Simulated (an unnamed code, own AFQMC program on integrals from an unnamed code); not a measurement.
# ScB (singlet): quantum Monte Carlo beside coupled cluster at distance Sc1–B2 = 2.075 Å, def2-SVP, part 2 of 3

unnamed code, Gaussian basis, and an in-house AFQMC program on its integrals; all values are calculated; def2-SVP, frozen cores.

## (15) Phaseless AFQMC, single-determinant trial on RHF

It reads the integrals that the CCSD(T) run on this determinant wrote.

Command:

```bash
$ afqmc ham --method phaseless --trial hf --walkers 4000 --populations 20 --least-time 40 --time-step 0.005 --steps-per-block 20 --equilibration-blocks 160 --max-blocks 4000 --target-error 0.0007499999999999999 --factor-cut 1e-05 --seed 9752 --taylor-order 6
```

Standard output:

```text
orbitals 35  electrons 3 3  factors 301 of 492
reference energy -784.04889887 Eh
CCSD correlation -0.16894205 Eh in 22 cycles, weight of the determinant in the CISD state 0.6499
energy of the start -784.048899 Eh
 block  time / (1/Eh)  mean weight  energy / Eh
     1     0.100  1.0000  -784.065173
     2     0.200  1.0004  -784.078772
     3     0.300  1.0004  -784.090719
     4     0.400  1.0006  -784.101461
     5     0.500  1.0004  -784.111584
     6     0.600  1.0004  -784.119500
     7     0.700  1.0004  -784.126197
     8     0.800  1.0004  -784.132168
     9     0.900  1.0004  -784.138274
    10     1.000  1.0003  -784.145067
    14     1.400  1.0000  -784.164803
    27     2.700  1.0000  -784.195756
    40     4.000  1.0003  -784.211653
    53     5.300  1.0001  -784.219466
    66     6.600  1.0000  -784.222969
    79     7.900  0.9998  -784.220376
    92     9.200  1.0002  -784.220043
   105    10.500  1.0000  -784.229339
   118    11.800  0.9999  -784.210662
   131    13.100  1.0000  -784.213260
   144    14.400  0.9997  -784.220457
   157    15.700  0.9997  -784.218793
   170    17.000  0.9999  -784.224133
   183    18.300  0.9998  -784.215593
   196    19.600  1.0002  -784.224356
   209    20.900  0.9996  -784.222625
   222    22.200  1.0002  -784.227811
   235    23.500  1.0001  -784.221147
   248    24.800  0.9999  -784.225868
   261    26.100  0.9995  -784.218307
   274    27.400  0.9999  -784.211971
   287    28.700  0.9997  -784.223033
   300    30.000  0.9996  -784.219334
   313    31.300  1.0000  -784.213089
   326    32.600  0.9999  -784.212924
   339    33.900  1.0001  -784.223094
   352    35.200  1.0000  -784.216495
   365    36.500  1.0004  -784.219794
   378    37.800  1.0001  -784.219933
   391    39.100  1.0001  -784.216357
   404    40.400  1.0003  -784.218852
   417    41.700  0.9999  -784.222014
   430    43.000  1.0003  -784.218533
   443    44.300  0.9996  -784.212897
   456    45.600  1.0000  -784.222896
   469    46.900  1.0002  -784.212481
   482    48.200  0.9998  -784.218174
   495    49.500  1.0000  -784.223750
   508    50.800  1.0000  -784.223509
   521    52.100  0.9998  -784.219694
   534    53.400  1.0003  -784.219956
error from the spread of 20 populations
energy -784.219875 +/- 0.000749 Eh
```

Hardware: 1 × NVIDIA H100 80GB HBM3 with 2 threads of AMD EPYC 7R13 (Zen 3), shared host.

Energy -21339.7099 ± 0.0204 eV. Caveats: constraint bias not in the error.

## (16) Free-projection AFQMC, CISD trial on RHF

It reads the integrals that the CCSD(T) run on this determinant wrote.

Command:

```bash
$ afqmc ham --method free --trial cisd --walkers 4000 --time-step 0.03 --max-blocks 4000 --target-error 0.0003 --factor-cut 1e-05 --seed 5941 --times 0,0.3,0.6,1.2,1.8,2.4,3.6,4.8,6 --taylor-order 8
```

Standard output:

```text
orbitals 35  electrons 3 3  factors 301 of 492
reference energy -784.04889887 Eh
CCSD correlation -0.16894205 Eh in 22 cycles, weight of the determinant in the CISD state 0.6499
repeat  energy at the last time / Eh  error
    10  -784.236982  0.000693
    20  -784.236957  0.000627
    30  -784.237178  0.000554
    40  -784.236992  0.000455
    50  -784.236861  0.000409
    60  -784.237064  0.000375
    70  -784.237077  0.000345
    80  -784.237082  0.000318
    90  -784.236997  0.000294
time / (1/Eh)  energy / Eh  error  mean overlap
  0.00  -784.217813  0.000075  1.5381
  0.30  -784.223327  0.000067  1.5391
  0.60  -784.226689  0.000069  1.5418
  1.20  -784.230487  0.000078  1.5497
  1.80  -784.232316  0.000087  1.5614
  2.40  -784.233811  0.000122  1.5707
  3.60  -784.235315  0.000150  1.5986
  4.80  -784.236157  0.000225  1.6314
  6.00  -784.236968  0.000292  1.6604
energy -784.236968 +/- 0.000292 Eh
```

Energy -21340.1750 ± 0.0079 eV. The run doesn't count as converged. Caveats: remainder of the start not in the error; start not forgotten.

## (17) Phaseless AFQMC, CISD trial on RHF (settings varied)

It reads the integrals that the CCSD(T) run on this determinant wrote.

Command:

```bash
$ afqmc ham --method phaseless --trial cisd --walkers 20 --populations 1 --least-time 40 --time-step 0.005 --steps-per-block 25 --equilibration-blocks 80 --max-blocks 160 --target-error 0.00058 --factor-cut 1e-05 --seed 4686 --release-times 0.5,1,2 --release-step 0.1 --release-every 8 --taylor-order 6
```

Standard output:

```text
orbitals 35  electrons 3 3  factors 301 of 492
reference energy -784.04889887 Eh
CCSD correlation -0.16894205 Eh in 22 cycles, weight of the determinant in the CISD state 0.6499
energy of the start -784.217846 Eh
 block  time / (1/Eh)  mean weight  energy / Eh
     1     0.125  1.0010  -784.217052
     2     0.250  1.0006  -784.216806
     3     0.375  0.9983  -784.216878
     4     0.500  1.0000  -784.216311
     5     0.625  0.9982  -784.216988
     6     0.750  1.0014  -784.217123
     7     0.875  1.0004  -784.217267
     8     1.000  0.9985  -784.218196
     9     1.125  0.9989  -784.220338
    10     1.250  1.0013  -784.217987
    13     1.625  1.0021  -784.226314
    19     2.375  1.0006  -784.233396
    25     3.125  1.0003  -784.226739
    31     3.875  1.0002  -784.225679
    37     4.625  0.9972  -784.232117
    43     5.375  0.9987  -784.230209
    49     6.125  0.9970  -784.224815
    55     6.875  1.0018  -784.218751
    61     7.625  1.0006  -784.221208
    67     8.375  0.9997  -784.223224
    73     9.125  1.0011  -784.227965
    79     9.875  0.9996  -784.232996
    85    10.625  1.0014  -784.225929
    91    11.375  1.0003  -784.208598
    97    12.125  1.0018  -784.228678
   103    12.875  1.0033  -784.246560
   109    13.625  1.0002  -784.247827
   115    14.375  0.9995  -784.234362
   121    15.125  1.0031  -784.252035
   127    15.875  1.0010  -784.246482
   133    16.625  1.0022  -784.228184
   139    17.375  1.0016  -784.212175
   145    18.125  0.9957  -784.213623
   151    18.875  1.0003  -784.227305
   157    19.625  1.0003  -784.237282
   163    20.375  1.0047  -784.234846
   169    21.125  1.0012  -784.249392
   175    21.875  1.0012  -784.216670
   181    22.625  0.9978  -784.218261
   187    23.375  1.0020  -784.205167
   193    24.125  0.9986  -784.241263
   199    24.875  0.9981  -784.229718
   205    25.625  1.0000  -784.240113
   211    26.375  1.0007  -784.225080
   217    27.125  1.0004  -784.237157
   223    27.875  0.9976  -784.235288
   229    28.625  0.9993  -784.237551
   235    29.375  1.0000  -784.287466
blocks merged  error / Eh  count
     1  0.001212  160
     2  0.001538  80
     4  0.001899  40
     8  0.002161  20
    16  0.002451  10
released: time / (1/Eh)  energy / Eh  error  mean overlap
  0.50  -784.234379  0.003251  1.0325
  1.00  -784.232977  0.003195  1.0645
  2.00  -784.244270  0.006977  0.9966
energy -784.231826 +/- 0.002161 Eh
```

Energy -21340.0351 ± 0.0588 eV. The run doesn't count as converged. Caveats: constraint bias not in the error; error not settled; error above the target.

## (18) Phaseless AFQMC, CISD trial on RHF (settings varied)

It reads the integrals that the CCSD(T) run on this determinant wrote.

Command:

```bash
$ afqmc ham --method phaseless --trial cisd --walkers 20 --populations 1 --least-time 40 --time-step 0.005 --steps-per-block 50 --equilibration-blocks 24 --max-blocks 80 --target-error 0.00058 --factor-cut 1e-05 --seed 3417 --release-times 0.5,1,2 --release-step 0.02 --release-every 4 --taylor-order 8
```

Standard output:

```text
orbitals 35  electrons 3 3  factors 301 of 492
reference energy -784.04889887 Eh
CCSD correlation -0.16894205 Eh in 22 cycles, weight of the determinant in the CISD state 0.6499
energy of the start -784.217846 Eh
 block  time / (1/Eh)  mean weight  energy / Eh
     1     0.250  0.9991  -784.216851
     2     0.500  0.9995  -784.217454
     3     0.750  1.0001  -784.217937
     4     1.000  0.9990  -784.220771
     5     1.250  1.0017  -784.226101
     6     1.500  0.9985  -784.229277
     7     1.750  1.0003  -784.221955
     8     2.000  1.0008  -784.217519
     9     2.250  0.9992  -784.219778
    10     2.500  0.9978  -784.219385
    11     2.750  1.0005  -784.217728
    13     3.250  1.0010  -784.224104
    15     3.750  1.0007  -784.237197
    17     4.250  0.9977  -784.240337
    19     4.750  1.0010  -784.228336
    21     5.250  1.0010  -784.237546
    23     5.750  0.9994  -784.229890
    25     6.250  1.0022  -784.234393
    27     6.750  1.0005  -784.223802
    29     7.250  0.9981  -784.226651
    31     7.750  0.9978  -784.231847
    33     8.250  1.0006  -784.237024
    35     8.750  1.0015  -784.226404
    37     9.250  0.9982  -784.228948
    39     9.750  1.0012  -784.249416
    41    10.250  0.9990  -784.285533
    43    10.750  1.0018  -784.265383
    45    11.250  1.0019  -784.250095
    47    11.750  0.9987  -784.226370
    49    12.250  1.0004  -784.212402
    51    12.750  0.9994  -784.234497
    53    13.250  0.9963  -784.237450
    55    13.750  1.0003  -784.238916
    57    14.250  1.0023  -784.243324
    59    14.750  1.0005  -784.236142
    61    15.250  0.9974  -784.218689
    63    15.750  0.9981  -784.196799
    65    16.250  0.9970  -784.208981
    67    16.750  1.0007  -784.204074
    69    17.250  1.0013  -784.217731
    71    17.750  0.9959  -784.240104
    73    18.250  1.0016  -784.217979
    75    18.750  1.0002  -784.232751
    77    19.250  1.0018  -784.218448
    79    19.750  1.0012  -784.239929
    81    20.250  1.0021  -784.247628
    83    20.750  1.0009  -784.248569
    85    21.250  0.9996  -784.251047
    87    21.750  0.9994  -784.237115
    89    22.250  1.0017  -784.226690
    91    22.750  0.9995  -784.222319
    93    23.250  0.9990  -784.241217
    95    23.750  1.0044  -784.284033
    97    24.250  1.0002  -784.264863
    99    24.750  1.0010  -784.224595
   101    25.250  0.9991  -784.236391
   103    25.750  0.9987  -784.229121
blocks merged  error / Eh  count
     1  0.002096  80
     2  0.002738  40
     4  0.003355  20
     8  0.003547  10
released: time / (1/Eh)  energy / Eh  error  mean overlap
  0.50  -784.243506  0.003667  0.9731
  1.00  -784.242649  0.003487  1.0157
  2.00  -784.234748  0.006327  0.9788
energy -784.234331 +/- 0.003355 Eh
```

Hardware: 1 × NVIDIA H100 80GB HBM3 with 2 threads of AMD EPYC 7R13 (Zen 3), shared host.

Energy -21340.1033 ± 0.0913 eV. The run doesn't count as converged. Caveats: constraint bias not in the error; error not settled; error above the target.

## (19) UHF

in.yaml

```yaml
crystal:
  periodic: [false, false, false]
  atoms:
    - {symbol: Sc, position_ang: [0.000000, 0.000000, 0.000000]}
    - {symbol: B, position_ang: [0.000000, 0.000000, 2.075000]}
basis:
  gaussian: {orbitals: def2-SVP}
magnetization: {spin_polarized: true, initial_magnetization: 0}
hamiltonian: {xc: hf}
output: {orbitals: {seedname: orbitals}}
```

Command:

```bash
$ dft run in.yaml --threads 1 --pin off --events-out ev --progress --plain --max-ram 24576MiB --backend cuda --devices 0, --max-vram 18GiB
```

Standard output, shortened:

```text
Functional definition: HF
  name "HF"
  cite "Fock, Z. Phys. 61, 126 (1930) doi:10.1007/BF01340294"
  parent pbe
[...]
492 factors; integrals over basis functions are off by at most 9.2e-4 eV
[...]
mean field -21337.57182419 eV, -784.1413014134 hartree, gradient 5.4e-6 eV, S^2 2.150067; 20 other end points of the search recorded, 0 dependent functions left out
reference -21337.57182419 eV, -784.1413014134 hartree; 13, 13 occupied and 32, 32 virtual orbitals, 492 factors
Total energy: -21337.57182419 eV, -784.1413014134 hartree
```

Wall time 8.5 s (1 × NVIDIA H100 80GB HBM3 with 1 thread of AMD EPYC 7R13 (Zen 3), shared host); peak host memory 1.6 GiB.

From the report: ⟨S²⟩ of the determinant 2.150 (pure singlet: 0.00). The determinant is far from a pure spin state, so its energy mixes those of several spin states (harmless only where they are near-degenerate, as at dissociation).

## (20) CCSD(T) on UHF

in.yaml: that of step 19 with these lines changed.

```diff
@@ -8,3 +8,2 @@
 magnetization: {spin_polarized: true, initial_magnetization: 0}
-hamiltonian: {xc: hf}
-output: {orbitals: {seedname: orbitals}}
+correlation: {method: ccsd_t, electrons: outside_noble_gas, hamiltonian_folder: ham}
```

The command is unchanged.

Standard output, shortened:

```text
Functional definition: HF
  name "HF"
  cite "Fock, Z. Phys. 61, 126 (1930) doi:10.1007/BF01340294"
  parent pbe
[...]
492 factors; integrals over basis functions are off by at most 9.2e-4 eV
[...]
mean field -21337.57182419 eV, -784.1413014134 hartree, gradient 2.2e-6 eV, S^2 2.150066; 68 other end points of the search recorded, 0 dependent functions left out
determinant -21337.57182419 eV, -784.1413014134 hartree, with singles and doubles -21340.32942135 eV, -784.2426412398 hartree
[...]
second order -1.73686389 eV of doubles, -0.00000000 eV of singles
cycle   1  -2.78607012 eV  change   -4.6e-6 eV  update   4.0e-6
[...]
cycle   3  -2.78607845 eV  change   -5.4e-7 eV  update   1.8e-6
perturbative correction -0.20059949 eV, -0.0073718952 hartree
WARN: the results are in doubt because among natural orbitals full CI differs from the method by +0.433 eV
Total energy: -21340.55850213 eV, -784.2510598032 hartree
In doubt: among natural orbitals full CI differs from the method by +0.433 eV
```

It took 19 s on 1 × NVIDIA H100 80GB HBM3 with 1 thread of AMD EPYC 7R13 (Zen 3), shared host; peak host memory 1.6 GiB.

From the report: ⟨S²⟩ of the determinant 2.150 (pure singlet: 0.00); correlation -2.9867 eV; T1 0.094; largest double amplitude 0.09. The determinant is far from a pure spin state, so its energy mixes those of several spin states (harmless only where they are near-degenerate, as at dissociation). Mind the lines of doubt at the end of the log.

This run also writes the integrals to the folder ham.

## (21) CCSDT(Q) on UHF

in.yaml: that of step 20 with these lines changed.

```diff
@@ -8,2 +8,2 @@
 magnetization: {spin_polarized: true, initial_magnetization: 0}
-correlation: {method: ccsd_t, electrons: outside_noble_gas, hamiltonian_folder: ham}
+correlation: {method: ccsdt_q, electrons: outside_noble_gas}
```

Launched as before.

Standard output, shortened:

```text
Functional definition: HF
  name "HF"
  cite "Fock, Z. Phys. 61, 126 (1930) doi:10.1007/BF01340294"
  parent pbe
[...]
850 factors; integrals over basis functions are off by at most 1.8e-7 eV
[...]
mean field -21337.57184483 eV, -784.1413021717 hartree, gradient 2.0e-6 eV, S^2 2.150067; 69 other end points of the search recorded, 0 dependent functions left out
determinant -21337.57184483 eV, -784.1413021717 hartree, with singles and doubles -21340.32945399 eV, -784.2426424392 hartree
[...]
second order -1.73687306 eV of doubles, -0.00000000 eV of singles
cycle   1  -2.15377492 eV  change   -4.2e-1 eV  update   9.2e-2
[...]
cycle  13  -3.38768297 eV  change    2.5e-8 eV  update   3.4e-8
perturbative correction -0.27692725 eV, -0.0101768889 hartree
WARN: the results are in doubt because among natural orbitals full CI differs from the method by +1.151 eV
Total energy: -21341.23645505 eV, -784.2759741134 hartree
In doubt: among natural orbitals full CI differs from the method by +1.151 eV
```

It took 21 s on 1 × NVIDIA H100 80GB HBM3 with 1 thread of AMD EPYC 7R13 (Zen 3), shared host; peak host memory 1.6 GiB.

From the report: ⟨S²⟩ of the determinant 2.150 (pure singlet: 0.00); correlation -3.6646 eV; T1 0.121; largest double amplitude 0.41. The determinant is far from a pure spin state, so its energy mixes those of several spin states (harmless only where they are near-degenerate, as at dissociation). The program marks this result as in doubt; its last lines say why.

## (22) Phaseless AFQMC, CISD trial on UHF

It reads the integrals that the CCSD(T) run on this determinant wrote.

Command:

```bash
$ afqmc ham --method phaseless --trial cisd --walkers 4000 --populations 20 --least-time 60 --time-step 0.005 --steps-per-block 50 --equilibration-blocks 40 --max-blocks 4000 --target-error 0.00015 --factor-cut 1e-05 --start spin_pure --seed 2501 --release-times 0.24,0.6,1.2,2,3,4.2 --release-step 0.04 --release-every 3 --taylor-order 6
```

Standard output:

```text
orbitals 35  electrons 3 3  factors 301 of 492
reference energy -784.14130141 Eh
CCSD correlation -0.10238639 Eh in 24 cycles, weight of the determinant in the CISD state 0.7601
energy of the start -784.247099 Eh
 block  time / (1/Eh)  mean weight  energy / Eh
     1     0.250  0.9996  -784.242387
     2     0.500  0.9999  -784.240110
     3     0.750  0.9997  -784.238976
     4     1.000  0.9999  -784.238368
     5     1.250  0.9999  -784.238044
     6     1.500  1.0000  -784.238058
     7     1.750  0.9999  -784.238019
     8     2.000  0.9999  -784.238131
     9     2.250  1.0000  -784.238177
    10     2.500  1.0001  -784.238563
    15     3.750  0.9998  -784.238850
    22     5.500  0.9999  -784.238949
    29     7.250  1.0003  -784.237842
    36     9.000  0.9999  -784.238285
    43    10.750  1.0000  -784.238462
    50    12.500  0.9997  -784.237866
    57    14.250  1.0001  -784.238098
    64    16.000  1.0003  -784.237049
    71    17.750  1.0002  -784.236893
    78    19.500  0.9998  -784.237908
    85    21.250  0.9998  -784.237254
    92    23.000  0.9999  -784.237814
    99    24.750  1.0001  -784.237081
   106    26.500  0.9996  -784.237357
   113    28.250  1.0002  -784.236967
   120    30.000  0.9999  -784.237241
   127    31.750  1.0004  -784.237696
   134    33.500  1.0001  -784.237736
   141    35.250  1.0001  -784.236288
   148    37.000  1.0001  -784.237887
   155    38.750  1.0002  -784.237452
   162    40.500  0.9997  -784.235433
   169    42.250  1.0001  -784.237004
   176    44.000  1.0001  -784.236593
   183    45.750  0.9999  -784.237961
   190    47.500  0.9999  -784.236975
   197    49.250  1.0003  -784.236934
   204    51.000  0.9999  -784.237411
   211    52.750  1.0001  -784.237220
   218    54.500  1.0000  -784.237046
   225    56.250  1.0001  -784.237511
   232    58.000  0.9997  -784.236802
   239    59.750  0.9998  -784.237394
   246    61.500  1.0002  -784.237538
   253    63.250  1.0004  -784.237504
   260    65.000  0.9999  -784.236216
   267    66.750  1.0000  -784.237439
   274    68.500  0.9999  -784.238039
   281    70.250  1.0003  -784.236542
   288    72.000  1.0001  -784.237788
   295    73.750  1.0006  -784.237698
   302    75.500  1.0003  -784.236634
   309    77.250  1.0002  -784.237232
   316    79.000  1.0002  -784.237282
error from the spread of 20 populations
released: time / (1/Eh)  energy / Eh  error  mean overlap
  0.24  -784.236762  0.000623  0.9996
  0.60  -784.236200  0.001551  0.9984
  1.20  -784.244087  0.004831  0.9964
  2.00  -784.239657  0.000173  0.9972
  3.00  -784.238925  0.000842  0.9996
  4.20  -784.241237  0.002968  1.0079
energy -784.237254 +/- 0.000070 Eh
```

Energy -21340.1828 ± 0.0019 eV. Caveats: constraint bias not in the error; large difference.

## (23) Phaseless AFQMC, single-determinant trial on UHF

It reads the integrals that the CCSD(T) run on this determinant wrote.

Command:

```bash
$ afqmc ham --method phaseless --trial hf --walkers 4000 --populations 20 --least-time 40 --time-step 0.005 --steps-per-block 20 --equilibration-blocks 160 --max-blocks 4000 --target-error 0.0007499999999999999 --factor-cut 1e-05 --start spin_pure --seed 9752 --taylor-order 6
```

Standard output:

```text
orbitals 35  electrons 3 3  factors 301 of 492
reference energy -784.14130141 Eh
CCSD correlation -0.10238639 Eh in 24 cycles, weight of the determinant in the CISD state 0.7601
energy of the start -784.130796 Eh
 block  time / (1/Eh)  mean weight  energy / Eh
     1     0.100  0.9996  -784.142395
     2     0.200  0.9999  -784.152117
     3     0.300  1.0003  -784.159991
     4     0.400  1.0004  -784.167247
     5     0.500  1.0002  -784.173633
     6     0.600  1.0001  -784.178914
     7     0.700  1.0003  -784.183070
     8     0.800  1.0003  -784.186937
     9     0.900  1.0002  -784.190270
    10     1.000  1.0001  -784.194317
    15     1.500  1.0002  -784.207125
    22     2.200  1.0002  -784.215453
    29     2.900  1.0000  -784.218553
    36     3.600  1.0000  -784.220698
    43     4.300  1.0000  -784.224420
    50     5.000  1.0000  -784.225584
    57     5.700  1.0001  -784.222999
    64     6.400  0.9999  -784.225456
    71     7.100  1.0002  -784.223342
    78     7.800  1.0003  -784.222272
    85     8.500  0.9998  -784.223942
    92     9.200  0.9999  -784.222395
    99     9.900  1.0002  -784.220313
   106    10.600  0.9995  -784.222504
   113    11.300  1.0002  -784.222832
   120    12.000  1.0003  -784.222715
   127    12.700  0.9999  -784.224104
   134    13.400  0.9988  -784.223054
   141    14.100  1.0003  -784.221393
   148    14.800  1.0000  -784.223901
   155    15.500  0.9997  -784.220549
   162    16.200  1.0003  -784.223330
   169    16.900  1.0000  -784.221694
   176    17.600  1.0003  -784.220897
   183    18.300  0.9999  -784.225318
   190    19.000  0.9997  -784.224912
   197    19.700  1.0002  -784.223079
   204    20.400  1.0004  -784.224690
   211    21.100  1.0001  -784.223675
   218    21.800  0.9999  -784.224989
   225    22.500  1.0001  -784.227120
   232    23.200  0.9997  -784.222115
   239    23.900  0.9999  -784.223698
   246    24.600  1.0001  -784.223454
   253    25.300  1.0004  -784.223240
   260    26.000  1.0005  -784.221662
   267    26.700  1.0001  -784.220798
   274    27.400  0.9992  -784.221212
error from the spread of 20 populations
energy -784.223599 +/- 0.000718 Eh
```

Hardware: 1 × NVIDIA H100 80GB HBM3 with 2 threads of AMD EPYC 7R13 (Zen 3), shared host.

Energy -21339.8113 ± 0.0195 eV. Caveats: constraint bias not in the error; large difference.

[end of part 2 of 3]
